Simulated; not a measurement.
**CO (carbon monoxide), step by step**

We compute the energy (singlet CO, B2GP-PLYP/STO-3G), then a single-point energy (triplet O, UB2GP-PLYP/STO-3G), then the energy (triplet O, UB2GP-PLYP/STO-3G), then a single-point energy (triplet C, UB2GP-PLYP/STO-3G), then a single-point energy (triplet C, UB2GP-PLYP/STO-3G) of CO and its partners. 

The calculation is run with an electronic-structure code.

**The experiment to reproduce.**

From Active Thermochemical Tables, for the gas at 298.15 K: atomisation enthalpy 1076.63 kJ/mol.

The runs below are set against these values where they give the same quantity.

### 1 The molecule

CO has 2 atoms, charge 0, and is taken as a singlet. SMILES: `[C-]#[O+]`. The shape is that of a PBE0-D4/def2-TZVP optimisation.

Bond lengths: C1–O2 1.123 Å.

### 2 A single-point energy at B2GP-PLYP/STO-3G (run 1)

input.yaml reads:

```yaml
basis:
  gaussian: {orbitals: STO-3G}
crystal:
  periodic: [false, false, false]
  atoms:
    - {symbol: C, position_ang: [0.479900, -0.155100, 0.247200]}
    - {symbol: O, position_ang: [-0.479900, 0.155100, -0.247200]}
hamiltonian: {xc: {name: B2GP-PLYP}}
```

Launch:

```console
$ dft run input.yaml --threads 1 --pin off --max-ram 2610MiB --events-out events.jsonl --progress --plain --runs-dir runs
```

The log of the run:

```text
Warning: RAYON_NUM_THREADS=1 ignored (pool sized by the plan → 1); use --threads N
Functional definition: B2GP-PLYP
  name "B2GP-PLYP"
  parameter a = 0.65
  parameter c = 0.36
  exchange = (1 - a)*b88_x + a*exact_x
  correlation = (1 - c)*lyp_c + c*(mp2_os + mp2_ss)
137 factors; integrals over basis functions are off by at most 2.1e-5 eV
mean field evaluation 1: about -3034.8381 eV, gradient 1.1e1 eV
mean field evaluation 2: about -3034.8343 eV, gradient 1.1e1 eV
mean field evaluation 4: about -3035.1935 eV, gradient 6.5e-1 eV
mean field evaluation 8: about -3035.1942 eV, gradient 4.0e-4 eV
mean field -3035.19420880 eV, -111.5413298448 hartree, gradient 2.0e-6 eV, S^2 0.000000; 0 other end points of the search recorded, 0 dependent functions left out
2 core orbitals not correlated: weight in the atoms' cores, before any rotation towards them, 1.000 or more for the frozen orbitals, at most 0.000 for the correlated occupied ones
reference -3035.19424169 eV, -111.5413310537 hartree; 5, 5 occupied and 3, 3 virtual orbitals, 137 factors
second order -4.30069972 eV of doubles, -0.00000000 eV of singles
Total energy: -3036.74249359 eV, -111.5982282616 hartree
```

Wall time 0.18 s (1 thread of Arm Neoverse V2, shared host).

### 3 The O atom: a single-point energy at UB2GP-PLYP/STO-3G (run 2)

molecule.yaml reads:

```yaml
crystal:
  periodic: [false, false, false]
  atoms:
    - symbol: O
      position_ang: [-0.479900, 0.155100, -0.247200]
basis:
  gaussian:
    orbitals: STO-3G
hamiltonian:
  xc: {name: B2GP-PLYP}
magnetization:
  spin_polarized: true
  initial_magnetization: 2
```

Launch:

```console
$ dft run molecule.yaml --threads 1 --pin off --max-ram 2610MiB --events-out events.jsonl --progress --plain --runs-dir runs
```

The log of the run:

```text
Warning: RAYON_NUM_THREADS=1 ignored (pool sized by the plan → 1); use --threads N
Functional definition: B2GP-PLYP
  name "B2GP-PLYP"
  parameter a = 0.65
  parameter c = 0.36
  exchange = (1 - a)*b88_x + a*exact_x
  correlation = (1 - c)*lyp_c + c*(mp2_os + mp2_ss)
15 factors; integrals over basis functions are off by at most 1.1e-6 eV
mean field evaluation 1: about -2012.2912 eV, gradient 5.2e-12 eV
mean field evaluation 2: about -2012.2917 eV, gradient 3.1e-11 eV
mean field -2012.29169435 eV, -73.9503557870 hartree, gradient 0.0e0 eV, S^2 2.000000; 0 other end points of the search recorded, 0 dependent functions left out
1 core orbitals not correlated: weight in the atoms' cores, before any rotation towards them, 1.000 or more for the frozen orbitals, at most 0.000 for the correlated occupied ones
reference -2012.29171079 eV, -73.9503563912 hartree; 4, 2 occupied and 0, 2 virtual orbitals, 15 factors
second order 0.00000000 eV of doubles, 0.00000000 eV of singles
Total energy: -2012.29171079 eV, -73.9503563912 hartree
```

Run time: 0.1 s. Hardware: 1 thread of Arm Neoverse V2, shared host.

### 4 O among ghost functions: the energy at UB2GP-PLYP/STO-3G (with ghost functions) (run 3)

Changes to molecule.yaml since step 3:

```diff
@@ -8,4 +8,3 @@
     orbitals: STO-3G
-hamiltonian:
-  xc: {name: B2GP-PLYP}
+    ghost_atoms: [{symbol: C, position_ang: [0.479900, -0.155100, 0.247200]}]
 magnetization:
@@ -13 +12,3 @@
   initial_magnetization: 2
+hamiltonian:
+  xc: {name: B2GP-PLYP}
```

Run the same way, it converges to -73.98898 Eh (log not shown).

### 5 The C atom: a single-point energy at UB2GP-PLYP/STO-3G (run 4)

run.yaml reads:

```yaml
crystal:
  periodic: [false, false, false]
  atoms:
    - symbol: C
      position_ang: [0.479900, -0.155100, 0.247200]
basis:
  gaussian:
    orbitals: STO-3G
magnetization:
  spin_polarized: true
  initial_magnetization: 2
hamiltonian:
  xc: {name: B2GP-PLYP}
```

Run the same way, it converges to -37.29738 Eh (log not shown).

### 6 C among ghost functions: the energy at UB2GP-PLYP/STO-3G (with ghost functions) (run 5)

run.yaml reads:

```yaml
crystal:
  periodic: [false, false, false]
  atoms:
    - {symbol: C, position_ang: [0.479900, -0.155100, 0.247200]}
basis:
  gaussian:
    orbitals: STO-3G
    ghost_atoms: [{symbol: O, position_ang: [-0.479900, 0.155100, -0.247200]}]
magnetization: {spin_polarized: true, initial_magnetization: 2}
hamiltonian: {xc: {name: B2GP-PLYP}}
```

Launch:

```console
$ dft run run.yaml --threads 1 --pin off --max-ram 2610MiB --events-out events.jsonl --progress --plain --runs-dir runs
```

The log of the run:

```text
Warning: RAYON_NUM_THREADS=1 ignored (pool sized by the plan → 1); use --threads N
Functional definition: B2GP-PLYP
  name "B2GP-PLYP"
  parameter a = 0.65
  parameter c = 0.36
  exchange = (1 - a)*b88_x + a*exact_x
  correlation = (1 - c)*lyp_c + c*(mp2_os + mp2_ss)
106 factors; integrals over basis functions are off by at most 1.3e-3 eV
mean field evaluation 1: about -1014.9498 eV, gradient 2.1e0 eV
mean field evaluation 2: about -1014.9503 eV, gradient 2.1e0 eV
mean field evaluation 4: about -1014.9761 eV, gradient 3.7e-2 eV
mean field evaluation 8: about -1014.9762 eV, gradient 1.5e-4 eV
mean field evaluation 16: about -1014.9759 eV, gradient 2.8e-2 eV
mean field -1014.97615549 eV, -37.2996857388 hartree, gradient 2.1e-6 eV, S^2 2.000057; 2 other end points of the search recorded, 0 dependent functions left out
1 core orbitals not correlated: weight in the atoms' cores, before any rotation towards them, 1.000 or more for the frozen orbitals, at most 0.000 for the correlated occupied ones
reference -1014.97618959 eV, -37.2996869920 hartree; 3, 1 occupied and 6, 8 virtual orbitals, 106 factors
second order -0.46336158 eV of doubles, -0.00000000 eV of singles
Total energy: -1015.14299976 eV, -37.3058171526 hartree
```

Wall time 0.32 s (1 thread of Arm Neoverse V2, shared host).

### 7 Outcome

```
                                                                                                          quantity          value
                                                                             run 1, B2GP-PLYP/STO-3G: total energy  -111.59823 Eh
                                                                                              O atom: total energy   -73.95036 Eh
                                                                                                      O atom: ⟨S²⟩          2.000
                                                                             O among ghost functions: total energy   -73.98898 Eh
                                                                                     O among ghost functions: ⟨S²⟩          2.003
                                                                                              C atom: total energy   -37.29738 Eh
                                                                                                      C atom: ⟨S²⟩          2.000
                                                                             C among ghost functions: total energy   -37.30582 Eh
                                                                                     C among ghost functions: ⟨S²⟩          2.000
                                                                                     electronic atomisation energy       9.537 eV
              interaction energy of the rigid parts O and C (parts in their own basis; closest atoms 1.12 Å apart)      -9.537 eV
interaction energy of the rigid parts O and C (parts in the whole basis, counterpoise; closest atoms 1.12 Å apart)      -8.257 eV
```

Taking the molecule apart into free atoms costs 9.54 eV (220 kcal/mol), before zero-point energy and without spin-orbit coupling. With the thermal term of HF/pcseg-1 and the atoms' spin-orbit lowering this is an atomisation enthalpy of 909 kJ/mol at 298 K; the measured one is 1077 kJ/mol (Active Thermochemical Tables), an error of -168 kJ/mol. In a minimal basis such a difference can be off by several eV, whatever the method. The interaction energy of the rigid parts O and C (parts in their own basis; closest atoms 1.12 Å apart) is −9.54 eV (−220 kcal/mol): the parts attract. Without counterpoise this holds the superposition error of the basis. The interaction energy of the rigid parts O and C (parts in the whole basis, counterpoise; closest atoms 1.12 Å apart) is −8.26 eV (−190 kcal/mol): the parts attract. The basis-set superposition error is 123.6 kJ/mol.
